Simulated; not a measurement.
**SiGeH₂ (singlet): one geometry, many settings at distance Si1–H3 = 4.005 Å**

Aim: run SiGeH₂ (singlet) at one geometry under a spread of methods and options, and see what each costs and gives.

Method: the settings change from run to run; program: unnamed code, Gaussian basis.

19 further runs of the same task are left out: 2 for a mislabelled method, 11 that didn't finish, 6 set aside as unsound or not needed.

## (1) The geometry

The geometry derives from a PBE0/def2-TZVP stationary point (not a proven minimum). One bond is set to the value named and the two fragments are kept rigid. No spin-orbit coupling is included. The filled d shell of Ge may be among the frozen orbitals whatever the setting's name suggests; the logs give the count.

4 atoms, charge 0, spin multiplicity 1.

Atoms are counted from 1 here; the program's logs count them from 0.

Bond lengths: Si1–Ge2 2.167 Å, Si1–H4 1.620 Å, Ge2–H4 1.851 Å. Angles: Ge2–Si1–H4 56.3°, Si1–Ge2–H4 46.8°, Si1–H4–Ge2 76.9°.

As a file:

```tsv
atom	x (Å)	y (Å)	z (Å)
Si1	0.00000	0.08088	1.50110
Ge2	0.00000	-0.00014	-0.66400
H3	0.00000	-0.94366	5.37284
H4	0.00000	-1.29983	0.65351
```

## (2) CCSD(T) on RHF/cc-pVDZ

Input file in.yaml:

```yaml
crystal:
  periodic: [false, false, false]
  atoms:
    - {symbol: Si, position_ang: [0.000000, 0.080878, 1.501101]}
    - {symbol: Ge, position_ang: [0.000000, -0.000141, -0.664005]}
    - {symbol: H, position_ang: [0.000000, -0.943661, 5.372837]}
    - {symbol: H, position_ang: [0.000000, -1.299830, 0.653507]}
basis:
  gaussian: {orbitals: cc-pVDZ}
magnetization: {spin_polarized: false}
correlation: {method: ccsd_t, electrons: all}
accuracy: high
```

Command:

```
$ dft run in.yaml --threads 1 --pin off --events-out ev --progress --plain --max-ram 2393MiB
```

Standard output, shortened:

```text
Functional definition: HF
  name "HF"
  cite "Fock, Z. Phys. 61, 126 (1930) doi:10.1007/BF01340294"
  parent pbe
[...]
1104 factors; integrals over basis functions are off by at most 4.7e-9 eV
[...]
mean field -64358.03852830 eV, -2365.1142924698 hartree, gradient 1.6e-8 eV, S^2 0.000000; 8 other end points of the search recorded, 0 dependent functions left out; unrestricted orbitals would lower it
[...]
determinant -64358.03852830 eV, -2365.1142924698 hartree, with singles and doubles -64366.78333120 eV, -2365.4356580488 hartree
determinant -64356.80398164 eV, -2365.0689237168 hartree, with singles and doubles -64366.17607352 eV, -2365.4133417407 hartree
determinant -64355.70477787 eV, -2365.0285287233 hartree, with no singles and doubles
unrestricted determinant -64362.07692441 eV, -2365.2627007893 hartree, S^2 1.0105
reference -64358.03852830 eV, -2365.1142924698 hartree; 24, 24 occupied and 31, 31 virtual orbitals, 1104 factors
second order -7.92459086 eV of doubles, -0.00000000 eV of singles
cycle   1  -6.98252780 eV  change    -1.7e0 eV  update   1.7e-1
[...]
cycle  32  -9.31148040 eV  change    3.1e-9 eV  update   1.8e-9
perturbative correction -1.25010939 eV, -0.0459406729 hartree
WARN: these amplitudes may be one of several solutions (largest doubles amplitude 0.76, level shift 7.00 eV)
Total energy: -64368.60011810 eV, -2365.5024237360 hartree
```

Wall time 32 s (1 thread of Arm Neoverse V1, shared host).

From the report: correlation -10.5616 eV; T1 0.028; largest double amplitude 0.76. The report flags that the cluster equations may have other roots.

## (3) CCSD on RHF/cc-pVDZ

Changes to in.yaml since step 2:

```diff
@@ -10,3 +10,3 @@
 magnetization: {spin_polarized: false}
-correlation: {method: ccsd_t, electrons: all}
+correlation: {method: ccsd, electrons: outside_noble_gas}
 accuracy: high
```

Launched as before.

Standard output, shortened:

```text
Functional definition: HF
  name "HF"
  cite "Fock, Z. Phys. 61, 126 (1930) doi:10.1007/BF01340294"
  parent pbe
[...]
1104 factors; integrals over basis functions are off by at most 4.7e-9 eV
[...]
mean field -64358.03852830 eV, -2365.1142924698 hartree, gradient 1.6e-8 eV, S^2 0.000000; 8 other end points of the search recorded, 0 dependent functions left out; unrestricted orbitals would lower it
[...]
determinant -64358.03852830 eV, -2365.1142924698 hartree, with singles and doubles -64365.92670954 eV, -2365.4041777836 hartree
determinant -64356.80398164 eV, -2365.0689237168 hartree, with singles and doubles -64365.32227097 eV, -2365.3819650758 hartree
determinant -64355.70477787 eV, -2365.0285287233 hartree, with no singles and doubles
unrestricted determinant -64362.07692441 eV, -2365.2627007893 hartree, S^2 1.0105
19 core orbitals not correlated: weight in the atoms' cores, before any rotation towards them, 1.000 or more for the frozen orbitals, at most 0.000 for the correlated occupied ones
reference -64358.03852830 eV, -2365.1142924698 hartree; 5, 5 occupied and 31, 31 virtual orbitals, 1104 factors
second order -6.98946646 eV of doubles, -0.00000000 eV of singles
cycle   1  -6.12913104 eV  change    -1.7e0 eV  update   1.7e-1
[...]
cycle  34  -8.46456724 eV  change  -5.7e-10 eV  update  3.6e-10
WARN: the results are in doubt because among natural orbitals full CI differs from the method by -0.181 eV
Total energy: -64366.50309555 eV, -2365.4253595786 hartree
In doubt: among natural orbitals full CI differs from the method by -0.181 eV
```

Run time: 22 s. Hardware: 1 thread of Arm Neoverse V1, shared host.

From the report: correlation -8.4646 eV; T1 0.063; largest double amplitude 0.77. The program marks this result as in doubt; its last lines say why.

## (4) CCSD(T) on RHF/def2-SVPD

Changes to in.yaml since step 3:

```diff
@@ -8,5 +8,4 @@
 basis:
-  gaussian: {orbitals: cc-pVDZ}
+  gaussian: {orbitals: def2-SVPD}
 magnetization: {spin_polarized: false}
-correlation: {method: ccsd, electrons: outside_noble_gas}
-accuracy: high
+correlation: {method: ccsd_t, electrons: valence}
```

Launched as before.

Standard output, shortened:

```text
Functional definition: HF
  name "HF"
  cite "Fock, Z. Phys. 61, 126 (1930) doi:10.1007/BF01340294"
  parent pbe
[...]
758 factors; integrals over basis functions are off by at most 9.4e-4 eV
[...]
mean field -64349.25917853 eV, -2364.7916573163 hartree, gradient 2.6e-6 eV, S^2 0.000000; 14 other end points of the search recorded, 0 dependent functions left out; unrestricted orbitals would lower it
[...]
determinant -64349.25917853 eV, -2364.7916573163 hartree, with singles and doubles -64360.62870963 eV, -2365.2094798778 hartree
determinant -64349.25912494 eV, -2364.7916553470 hartree, with singles and doubles -64360.62844127 eV, -2365.2094700159 hartree
determinant -64347.98408244 eV, -2364.7447983994 hartree, with singles and doubles -64360.00042032 eV, -2365.1863906717 hartree
determinant -64347.37212834 eV, -2364.7223095013 hartree, with singles and doubles -64356.36332539 eV, -2365.0527298982 hartree
[...]
determinant -64347.17137323 eV, -2364.7149318870 hartree, with no singles and doubles
determinant -64349.25917853 eV, -2364.7916573163 hartree, with singles and doubles -64361.17232397 eV, -2365.2294573363 hartree
determinant -64349.25912494 eV, -2364.7916553470 hartree, with singles and doubles -64361.17208013 eV, -2365.2294483754 hartree
unrestricted determinant -64353.28932472 eV, -2364.9397624572 hartree, S^2 1.0102
14 core orbitals not correlated: weight in the atoms' cores, before any rotation towards them, 1.000 or more for the frozen orbitals, at most 0.000 for the correlated occupied ones
reference -64349.25917853 eV, -2364.7916573163 hartree; 10, 10 occupied and 54, 54 virtual orbitals, 758 factors
second order -10.77785381 eV of doubles, -0.00000000 eV of singles
cycle   1  -9.63352317 eV  change    -1.5e0 eV  update   1.7e-1
[...]
cycle  26  -11.91314587 eV  change   -4.4e-7 eV  update   1.1e-6
perturbative correction -1.35482546 eV, -0.0497889175 hartree
WARN: these amplitudes may be one of several solutions (largest doubles amplitude 0.75, level shift 6.48 eV)
Total energy: -64362.52714986 eV, -2365.2792462695 hartree
```

Run time: 53 s. Hardware: 1 thread of Arm Neoverse V1, shared host.

From the report: correlation -13.2680 eV; T1 0.049; largest double amplitude 0.75. The report flags that the cluster equations may have other roots.

## (5) CCSD(T)/cc-pVDZ

Changes to in.yaml since step 4:

```diff
@@ -8,4 +8,6 @@
 basis:
-  gaussian: {orbitals: def2-SVPD}
-magnetization: {spin_polarized: false}
-correlation: {method: ccsd_t, electrons: valence}
+  gaussian: {orbitals: cc-pVDZ}
+magnetization: {spin_polarized: true, initial_magnetization: 0}
+hamiltonian: {xc: {name: PBE0}}
+correlation: {method: ccsd_t, electrons: outside_noble_gas, diis_vectors: 2}
+output: {forces: true}
```

Same command.

Standard output, shortened:

```text
Functional definition: PBE0
  name "PBE0"
  cite "Adamo & Barone, J. Chem. Phys. 110, 6158 (1999) doi:10.1063/1.478522"
  cite "Perdew, Burke & Ernzerhof, Phys. Rev. Lett. 77, 3865 (1996) doi:10.1103/PhysRevLett.77.3865"
  parent pbe
[...]
601 factors; integrals over basis functions are off by at most 1.3e-3 eV
[...]
mean field -64411.91282485 eV, -2367.0941363504 hartree, gradient 9.5e-7 eV, S^2 1.003341; 11 other end points of the search recorded, 0 dependent functions left out
19 core orbitals not correlated: weight in the atoms' cores, before any rotation towards them, 0.999 or more for the frozen orbitals, at most 0.000 for the correlated occupied ones
reference -64361.48190669 eV, -2365.2408342916 hartree; 5, 5 occupied and 31, 31 virtual orbitals, 601 factors
second order -4.72301096 eV of doubles, -0.15559593 eV of singles
cycle   1  -5.11785105 eV  change   -2.4e-1 eV  update   8.3e-2
[...]
cycle   7  -5.37881645 eV  change    6.6e-9 eV  update   2.0e-8
perturbative correction -0.31396457 eV, -0.0115379850 hartree
[...]
Total energy: -64367.17468770 eV, -2365.4500401351 hartree
Atom 0 at     0.000000     0.080878     1.501101 Å, force    -0.000000     0.336991     1.651456 eV/Å
Atom 1 at     0.000000    -0.000141    -0.664005 Å, force    -0.000000    -0.174674    -1.341943 eV/Å
Atom 2 at     0.000000    -0.943661     5.372837 Å, force    -0.000000     0.003256    -0.013862 eV/Å
Atom 3 at     0.000000    -1.299830     0.653507 Å, force    -0.000000    -0.165573    -0.295651 eV/Å
Dipole moment:     0.000000    -0.016829    -0.092672 e Å
```

Run time: 29 s. Hardware: 1 thread of Arm Neoverse V1, shared host.

From the report: ⟨S²⟩ of the determinant 1.003 (pure singlet: 0.00); correlation -5.6928 eV; T1 0.011; largest double amplitude 0.14. The determinant is far from a pure spin state, so its energy mixes those of several spin states (harmless only where they are near-degenerate, as at dissociation). The orbitals are Kohn-Sham ones, so correlation energy and T1 don't compare with those on Hartree-Fock orbitals.

## (6) CCSD on UHF/def2-SVPD

Changes to in.yaml since step 5:

```diff
@@ -8,6 +8,4 @@
 basis:
-  gaussian: {orbitals: cc-pVDZ}
+  gaussian: {orbitals: def2-SVPD}
 magnetization: {spin_polarized: true, initial_magnetization: 0}
-hamiltonian: {xc: {name: PBE0}}
-correlation: {method: ccsd_t, electrons: outside_noble_gas, diis_vectors: 2}
-output: {forces: true}
+correlation: {method: ccsd, electrons: outside_noble_gas}
```

The command is unchanged.

Standard output, shortened:

```text
Functional definition: HF
  name "HF"
  cite "Fock, Z. Phys. 61, 126 (1930) doi:10.1007/BF01340294"
  parent pbe
[...]
758 factors; integrals over basis functions are off by at most 9.4e-4 eV
[...]
mean field -64353.28932472 eV, -2364.9397624572 hartree, gradient 3.4e-6 eV, S^2 1.010159; 30 other end points of the search recorded, 0 dependent functions left out
determinant -64353.28932472 eV, -2364.9397624572 hartree, with singles and doubles -64358.37640999 eV, -2365.1267093929 hartree
determinant -64353.09095466 eV, -2364.9324724919 hartree, with singles and doubles -64358.40292713 eV, -2365.1276838797 hartree
determinant -64353.08693244 eV, -2364.9323246784 hartree, with singles and doubles -64358.40113670 eV, -2365.1276180828 hartree
determinant -64353.02795486 eV, -2364.9301572920 hartree, with singles and doubles -64358.43327359 eV, -2365.1287990914 hartree
[...]
determinant -64353.28932472 eV, -2364.9397624572 hartree, with singles and doubles -64358.36201495 eV, -2365.1261803849 hartree
determinant -64353.09095466 eV, -2364.9324724919 hartree, with singles and doubles -64358.40225816 eV, -2365.1276592954 hartree
determinant -64353.08693244 eV, -2364.9323246784 hartree, with singles and doubles -64358.40210723 eV, -2365.1276537490 hartree
determinant -64353.02795486 eV, -2364.9301572920 hartree, with singles and doubles -64358.41805830 eV, -2365.1282399398 hartree
19 core orbitals not correlated: weight in the atoms' cores, before any rotation towards them, 1.000 or more for the frozen orbitals, at most 0.000 for the correlated occupied ones
reference -64353.02795489 eV, -2364.9301572933 hartree; 5, 5 occupied and 54, 54 virtual orbitals, 758 factors
second order -4.58889091 eV of doubles, -0.00000000 eV of singles
cycle   1  -5.39009831 eV  change    5.1e-6 eV  update   5.0e-5
[...]
cycle   3  -5.39010387 eV  change   -6.9e-7 eV  update   9.3e-6
Total energy: -64358.41805876 eV, -2365.1282399568 hartree
```

It took 1.8 min on 1 thread of Arm Neoverse V1, shared host; peak memory 0.26 GiB.

From the report: ⟨S²⟩ of the determinant 1.049 (pure singlet: 0.00); correlation -5.3901 eV; T1 0.028; largest double amplitude 0.13. The determinant is far from a pure spin state, so its energy mixes those of several spin states (harmless only where they are near-degenerate, as at dissociation).

## (7) The runs in one table

 † marks a result that the program doubts.

```tsv
level	correlated	functions	energy (eV)	time
CCSD(T) on RHF/cc-pVDZ †	all	55	-64368.6001	32 s
CCSD on RHF/cc-pVDZ †	outside noble gas	55	-64366.5031	22 s
CCSD(T) on RHF/def2-SVPD †	valence	78	-64362.5271	53 s
CCSD(T)/cc-pVDZ (on PBE0 orbitals)	outside noble gas	55	-64367.1747	29 s
CCSD on UHF/def2-SVPD	outside noble gas	78	-64358.4181	1.8 min
```

## (8) Results

| quantity | value |
| --- | --- |
| runs | 5 |
| quickest | CCSD on RHF/cc-pVDZ †, 22 s |
| slowest | CCSD on UHF/def2-SVPD, 1.8 min |

In words: Total energies in different bases, with other cores or another treatment of relativity can't be set against each other. CCSD on UHF/def2-SVPD took 5 times as long as CCSD on RHF/cc-pVDZ †; the jobs differ in more than the method.
